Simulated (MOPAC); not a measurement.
# PM6-D3 run of YCl3 (yttrium trichloride)

Aim: a geometry optimisation of YCl3 (yttrium trichloride). 

Program for the calculation: MOPAC 23.2.5.

9 further runs of the same task are left out: 9 set aside as unsound or not needed.

### Step 1. Starting point

The species is YCl3 (4 atoms), meant as a singlet with charge 0. As SMILES, `[Cl][Y]([Cl])[Cl]`. All atoms were displaced at random from a relaxed shape. The run starts from this shape.

Bond lengths: Cl1–Y2 2.405 Å, Y2–Cl3 2.384 Å, Y2–Cl4 2.428 Å. Angles: Cl1–Y2–Cl3 93.6°, Cl1–Y2–Cl4 92.7°, Cl3–Y2–Cl4 92.6°.

### Step 2. A structure relaxation at PM6-D3

Input file job.mop:

```
CYCLES=300 MULLIK DISP GNORM=0.02 EF GRADIENTS PM6-D3 AUX(PRECISION=6) T=10M THREADS=1
job Cl3Y

Cl    -1.472753    -0.582800     1.295121
Y     -0.118408    -0.698444    -0.688792
Cl     1.920648    -0.376862     0.503271
Cl    -0.363274     1.675929    -1.130698
```

Command:

```sh
$ mopac job.mop
```

What values should one expect? Wanted: total energy at the end; dipole moment; HOMO energy; LUMO energy; HOMO–LUMO gap; dispersion energy; heat of formation.

Computed results:

At PM6-D3:

| quantity | value |
| --- | --- |
| total energy at the end | -29.63645 Eh |
| dipole moment | 0.00 D |
| HOMO energy | -10.73 eV |
| LUMO energy | -1.86 eV |
| HOMO–LUMO gap | 8.87 eV |
| dispersion energy | -1.85 kJ/mol |
| heat of formation | -176.8 kcal/mol |

**Reading.** At the final geometry: Bond lengths: Cl1–Y2 2.474 Å, Y2–Cl3 2.474 Å, Y2–Cl4 2.474 Å. Angles: Cl1–Y2–Cl3 120.0°, Cl1–Y2–Cl4 120.0°, Cl3–Y2–Cl4 120.0°. The optimisation took 21 steps and changed the energy by -1.582 eV. The measured heat of formation at 298 K is -179.3 kcal/mol (CRC Handbook of Chemistry and Physics); the method is off by +2.5 kcal/mol.

**Sources of the measured values.**

CRC Handbook of Chemistry and Physics quotes, for the gas at 298.15 K: heat of formation -179.3 kcal/mol.

Cost: the MOPAC run behind this (4 atoms in its input) took 0.18 s (wall time) on one thread of Arm Neoverse N1. The host was shared with other jobs, which can slow a run.
